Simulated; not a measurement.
# C₂H₇AlF₃N: single points with varied inputs, part 2 of 2

Gaussian basis; the settings change from run to run. Earlier steps stand in the parts before.

### 6 BLYP/aug-cc-pVDZ

Set apart from the defaults: D3(BJ) dispersion, high accuracy.

File in.yaml:

```yaml
crystal:
  periodic: [false, false, false]
  atoms:
    - {symbol: C, position_ang: [-0.222681, 0.126718, 1.459480]}
    - {symbol: N, position_ang: [-0.173387, -0.406540, 0.087067]}
    - {symbol: C, position_ang: [1.182272, -0.840844, -0.292214]}
    - {symbol: Al, position_ang: [-0.881210, 0.914121, -1.209859]}
    - {symbol: F, position_ang: [-0.784101, 0.062038, -2.629881]}
    - {symbol: F, position_ang: [-2.406173, 1.174739, -0.611099]}
    - {symbol: F, position_ang: [0.206938, 2.152998, -1.018441]}
    - {symbol: H, position_ang: [0.150909, -0.606775, 2.178448]}
    - {symbol: H, position_ang: [-1.249903, 0.396139, 1.702057]}
    - {symbol: H, position_ang: [0.394855, 1.023704, 1.505092]}
    - {symbol: H, position_ang: [-0.791378, -1.212870, 0.036802]}
    - {symbol: H, position_ang: [1.567377, -1.582658, 0.411989]}
    - {symbol: H, position_ang: [1.155670, -1.260078, -1.297271]}
    - {symbol: H, position_ang: [1.837610, 0.030106, -0.293169]}
basis:
  gaussian: {orbitals: aug-cc-pVDZ}
hamiltonian: {xc: {name: BLYP}, dispersion: d3bj}
accuracy: high
output: {forces: true}
```

Launch:

```console
> dft run in.yaml --threads 4 --pin off --events-out ev --progress --plain --max-ram 11315MiB
```

What it wrote, cut to the lines that bear on the results:

```text
Functional definition: BLYP
  name "BLYP"
  cite "Becke, Phys. Rev. A 38, 3098 (1988) doi:10.1103/PhysRevA.38.3098"
  cite "Lee, Yang & Parr, Phys. Rev. B 37, 785 (1988) doi:10.1103/PhysRevB.37.785"
[...]
4583 factors; integrals over basis functions are off by at most 3.7e-9 eV
[...]
mean field -18431.80697264 eV, -677.3564127170 hartree, gradient 1.7e-8 eV, S^2 0.000000; 0 other end points of the search recorded, 0 dependent functions left out
[...]
reference -18431.80705837 eV, -677.3564158677 hartree; 33, 33 occupied and 195, 195 virtual orbitals, 4583 factors
Total energy: -18432.45514678 eV, -677.3802326775 hartree
Atom 0 at    -0.222681     0.126718     1.459480 Å, force    -0.062136     0.118034     0.394482 eV/Å
Atom 1 at    -0.173387    -0.406540     0.087067 Å, force    -0.174088     0.060512    -0.173084 eV/Å
[...]
Atom 4 at    -0.784101     0.062038    -2.629881 Å, force     0.074695    -0.678450    -1.130302 eV/Å
Atom 5 at    -2.406173     1.174739    -0.611099 Å, force    -1.214770     0.206233     0.474676 eV/Å
Atom 6 at     0.206938     2.152998    -1.018441 Å, force     0.847846     0.976524     0.142835 eV/Å
Atom 7 at     0.150909    -0.606775     2.178448 Å, force     0.141912    -0.280124     0.290859 eV/Å
Atom 8 at    -1.249903     0.396139     1.702057 Å, force    -0.379318     0.094902     0.105737 eV/Å
Atom 9 at     0.394855     1.023704     1.505092 Å, force     0.233485     0.330740     0.023938 eV/Å
Atom 10 at    -0.791378    -1.212870     0.036802 Å, force    -0.291816    -0.396722    -0.014930 eV/Å
Atom 11 at     1.567377    -1.582658     0.411989 Å, force     0.160312    -0.292788     0.267929 eV/Å
Atom 12 at     1.155670    -1.260078    -1.297271 Å, force     0.001461    -0.167196    -0.368955 eV/Å
Atom 13 at     1.837610     0.030106    -0.293169 Å, force     0.249402     0.319905     0.004186 eV/Å
Dipole moment:     0.508288    -0.832795     0.867475 e Å
```

Wall time 24 s (4 threads of Arm Neoverse V2, shared host); peak memory 1.7 GiB.

Largest force 1.320 eV/Å, dipole 6.27 D.

### 7 r2SCAN50/x2c-TZVPPall

Set apart from the defaults: coordinates scaled by 0.92, D4 dispersion.

File in.yaml:

```yaml
crystal:
  periodic: [false, false, false]
  atoms:
    - {symbol: C, position_ang: [-0.204867, 0.116580, 1.342722]}
    - {symbol: N, position_ang: [-0.159516, -0.374017, 0.080101]}
    - {symbol: C, position_ang: [1.087690, -0.773576, -0.268837]}
    - {symbol: Al, position_ang: [-0.810713, 0.840991, -1.113071]}
    - {symbol: F, position_ang: [-0.721373, 0.057075, -2.419491]}
    - {symbol: F, position_ang: [-2.213679, 1.080760, -0.562211]}
    - {symbol: F, position_ang: [0.190383, 1.980759, -0.936966]}
    - {symbol: H, position_ang: [0.138836, -0.558233, 2.004172]}
    - {symbol: H, position_ang: [-1.149911, 0.364448, 1.565893]}
    - {symbol: H, position_ang: [0.363267, 0.941807, 1.384685]}
    - {symbol: H, position_ang: [-0.728068, -1.115841, 0.033858]}
    - {symbol: H, position_ang: [1.441987, -1.456045, 0.379030]}
    - {symbol: H, position_ang: [1.063217, -1.159272, -1.193489]}
    - {symbol: H, position_ang: [1.690601, 0.027697, -0.269715]}
basis:
  gaussian: {orbitals: x2c-TZVPPall}
hamiltonian: {xc: {name: r2SCAN50}, dispersion: d4}
output: {forces: true}
```

Same command.

What it wrote, cut to the lines that bear on the results:

```text
Functional definition: r2SCAN50
  name "r2SCAN50"
  cite "Bursch, Neugebauer, Ehlert & Grimme, J. Chem. Phys. 156, 134105 (2022) doi:10.1063/5.0086040"
  cite "Furness, Kaplan, Ning, Perdew & Sun, J. Phys. Chem. Lett. 11, 8208 (2020) doi:10.1021/acs.jpclett.0c02405"
  cite "Furness, Kaplan, Ning, Perdew & Sun, J. Phys. Chem. Lett. 11, 9248 (2020) doi:10.1021/acs.jpclett.0c03077"
  parent r2scan
[...]
1864 factors; their error is unknown
[...]
mean field -18448.12132442 eV, -677.9559540867 hartree, gradient 1.3e-5 eV, S^2 0.000000; 0 other end points of the search recorded, 0 dependent functions left out
[...]
reference -18448.12133339 eV, -677.9559544163 hartree; 33, 33 occupied and 293, 293 virtual orbitals, 1864 factors
Total energy: -18448.22347277 eV, -677.9597079692 hartree
Relativity: scalar
[...]
Atom 4 at    -0.721373     0.057075    -2.419491 Å, force     0.245687    -2.505616    -4.353639 eV/Å
Atom 5 at    -2.213679     1.080760    -0.562211 Å, force    -4.644337     0.849119     1.732706 eV/Å
Atom 6 at     0.190383     1.980759    -0.936966 Å, force     3.224579     3.767859     0.513621 eV/Å
Atom 7 at     0.138836    -0.558233     2.004172 Å, force     1.186191    -2.235011     2.463458 eV/Å
Atom 8 at    -1.149911     0.364448     1.565893 Å, force    -3.251103     0.961423     1.054501 eV/Å
Atom 9 at     0.363267     0.941807     1.384685 Å, force     1.966713     2.944317     0.399469 eV/Å
Atom 10 at    -0.728068    -1.115841     0.033858 Å, force    -2.642706    -3.180975    -0.362577 eV/Å
Atom 11 at     1.441987    -1.456045     0.379030 Å, force     1.414338    -2.393060     2.178001 eV/Å
Atom 12 at     1.063217    -1.159272    -1.193489 Å, force     0.201501    -1.414955    -3.250081 eV/Å
Atom 13 at     1.690601     0.027697    -0.269715 Å, force     2.336141     2.690209    -0.059581 eV/Å
Dipole moment:     0.444742    -0.781308     0.788084 e Å
```

It took 16 s on 4 threads of Arm Neoverse V2, shared host; peak memory 1.4 GiB.

Largest force 5.029 eV/Å, dipole 5.74 D.

### 8 RPA/def2-SVP

Options: charge +1, multiplicity 2.

File in.yaml:

```yaml
crystal:
  periodic: [false, false, false]
  atoms:
    - {symbol: C, position_ang: [-0.222681, 0.126718, 1.459480]}
    - {symbol: N, position_ang: [-0.173387, -0.406540, 0.087067]}
    - {symbol: C, position_ang: [1.182272, -0.840844, -0.292214]}
    - {symbol: Al, position_ang: [-0.881210, 0.914121, -1.209859]}
    - {symbol: F, position_ang: [-0.784101, 0.062038, -2.629881]}
    - {symbol: F, position_ang: [-2.406173, 1.174739, -0.611099]}
    - {symbol: F, position_ang: [0.206938, 2.152998, -1.018441]}
    - {symbol: H, position_ang: [0.150909, -0.606775, 2.178448]}
    - {symbol: H, position_ang: [-1.249903, 0.396139, 1.702057]}
    - {symbol: H, position_ang: [0.394855, 1.023704, 1.505092]}
    - {symbol: H, position_ang: [-0.791378, -1.212870, 0.036802]}
    - {symbol: H, position_ang: [1.567377, -1.582658, 0.411989]}
    - {symbol: H, position_ang: [1.155670, -1.260078, -1.297271]}
    - {symbol: H, position_ang: [1.837610, 0.030106, -0.293169]}
basis:
  gaussian: {orbitals: def2-SVP}
total_charge: 1
magnetization: {spin_polarized: true, initial_magnetization: 1}
hamiltonian: {xc: {name: HF}}
correlation: {method: rpa}
```

Launched as before.

What it wrote, cut to the lines that bear on the results:

```text
Functional definition: HF
  name "HF"
  cite "Fock, Z. Phys. 61, 126 (1930) doi:10.1007/BF01340294"
  parent pbe
[...]
1334 factors; integrals over basis functions are off by at most 1.4e-3 eV
[...]
mean field -18338.28810949 eV, -673.9196578855 hartree, gradient 1.9e-6 eV, S^2 0.762881; 6 other end points of the search recorded, 0 dependent functions left out
11 core orbitals not correlated: weight in the atoms' cores, before any rotation towards them, 1.000 or more for the frozen orbitals, at most 0.000 for the correlated occupied ones
reference -18338.28810949 eV, -673.9196578855 hartree; 22, 21 occupied and 104, 105 virtual orbitals, 1334 factors
Total energy: -18371.09779915 eV, -675.1253917414 hartree
```

Run time: 19 s. Hardware: 4 threads of Arm Neoverse V2, shared host; peak memory 0.49 GiB.

⟨S²⟩ 0.763.

### 9 HSE06/ANO-RCC-VTZP

This run has multiplicity 3, D3(BJ) with three-body dispersion, relativity set to none.

in.yaml: that of step 8 with these lines changed.

```diff
@@ -18,6 +18,5 @@
 basis:
-  gaussian: {orbitals: def2-SVP}
-total_charge: 1
-magnetization: {spin_polarized: true, initial_magnetization: 1}
-hamiltonian: {xc: {name: HF}}
-correlation: {method: rpa}
+  gaussian: {orbitals: ANO-RCC-VTZP}
+magnetization: {spin_polarized: true, initial_magnetization: 2}
+hamiltonian: {xc: {name: HSE06}, dispersion: d3bjatm, pseudopotentials: {relativity: none}}
+output: {forces: true}
```

Same command.

What it wrote, cut to the lines that bear on the results:

```text
Functional definition: HSE06
  name "HSE06"
  cite "Heyd, Scuseria & Ernzerhof, J. Chem. Phys. 118, 8207 (2003) doi:10.1063/1.1564060"
  cite "Krukau, Vydrov, Izmaylov & Scuseria, J. Chem. Phys. 125, 224106 (2006) doi:10.1063/1.2404663"
  cite "Heyd & Scuseria, J. Chem. Phys. 120, 7274 (2004) doi:10.1063/1.1668634"
  cite "Ernzerhof & Perdew, J. Chem. Phys. 109, 3313 (1998) doi:10.1063/1.476928"
  cite "Perdew, Burke & Ernzerhof, Phys. Rev. Lett. 77, 3865 (1996) doi:10.1103/PhysRevLett.77.3865"
  parent pbe
[...]
  # The whole range is PBE's own exchange, as in plane waves. The composition of these papers is wPBEh.
[...]
2134 factors; their error is unknown
150 factors; integrals over basis functions are off by at most 5.6e-7 eV
[...]
mean field -18412.17906191 eV, -676.6351003019 hartree, gradient 8.7e-5 eV, S^2 2.004187; 6 other end points of the search recorded, 0 dependent functions left out
[...]
WARN: the results are in doubt because the basis set is contracted for relativity, which is off
[...]
Atom 4 at    -0.784101     0.062038    -2.629881 Å, force     0.186795    -0.104060     0.303668 eV/Å
Atom 5 at    -2.406173     1.174739    -0.611099 Å, force     0.266424    -0.158358     0.205156 eV/Å
Atom 6 at     0.206938     2.152998    -1.018441 Å, force     0.072674    -0.182482     0.159014 eV/Å
Atom 7 at     0.150909    -0.606775     2.178448 Å, force     0.151251    -0.785267    -0.079994 eV/Å
Atom 8 at    -1.249903     0.396139     1.702057 Å, force    -0.139194    -0.270078     0.062851 eV/Å
Atom 9 at     0.394855     1.023704     1.505092 Å, force     0.271783    -0.041055     0.111643 eV/Å
Atom 10 at    -0.791378    -1.212870     0.036802 Å, force    -2.130543    -1.923099    -0.646922 eV/Å
Atom 11 at     1.567377    -1.582658     0.411989 Å, force    -0.371849    -0.425856     0.572025 eV/Å
Atom 12 at     1.155670    -1.260078    -1.297271 Å, force    -0.118224    -0.284726     0.036801 eV/Å
Atom 13 at     1.837610     0.030106    -0.293169 Å, force     0.165353     0.032102     0.244008 eV/Å
Dipole moment:     0.928060     0.347476     0.552611 e Å
In doubt: the basis set is contracted for relativity, which is off
```

Run time: 58 s. Hardware: 4 threads of Arm Neoverse V2, shared host; peak memory 2.5 GiB.

Largest force 5.803 eV/Å, dipole 5.45 D, ⟨S²⟩ 2.004. The log holds a warning on this run.

### 10 The runs in one table

| level | charge | multiplicity | geometry | functions | energy (eV) | time |
| --- | --- | --- | --- | --- | --- | --- |
| r2SCAN50/6-31++G** | 0 | 1 | relaxed | 179 | -18424.813 | 6 s |
| BLYP/def2-TZVPP | 0 | 1 | relaxed | 326 | -18436.539 | 33 s |
| LC-wPBE/pcseg-2 | 0 | 1 | scaled | 312 | -18429.610 | 6 s |
| BCCD(T)/6-31G | 0 | 1 | relaxed | 81 | -18377.510 | 13 s |
| BLYP/aug-cc-pVDZ | 0 | 1 | relaxed | 228 | -18432.455 | 24 s |
| r2SCAN50/x2c-TZVPPall | 0 | 1 | scaled | 326 | -18448.223 | 16 s |
| RPA/def2-SVP | 1 | 2 | relaxed | 137 | -18371.098 | 19 s |
| HSE06/ANO-RCC-VTZP | 0 | 3 | relaxed | 312 | -18412.380 | 58 s |

### 11 Results

The summary covers parts 1 to 2.

| quantity | value |
| --- | --- |
| runs | 8 |
| quickest | r2SCAN50/6-31++G**, 6 s |
| slowest | HSE06/ANO-RCC-VTZP, 58 s |
| spread of total energies, same state and geometry | 59.0 eV |

**Reading.** HSE06/ANO-RCC-VTZP took 10 times as long as r2SCAN50/6-31++G**. The jobs differ in tasks and options as well as level. Total energies at one charge and spin differ by 59 eV between levels, so only differences within one level mean anything. At the PBE0-D4/def2-TZVP geometry and in the same state, the sound runs without point charges leave forces up to 1.32 eV/Å (BLYP/aug-cc-pVDZ), against 5.0 eV/Å where the atoms were moved.
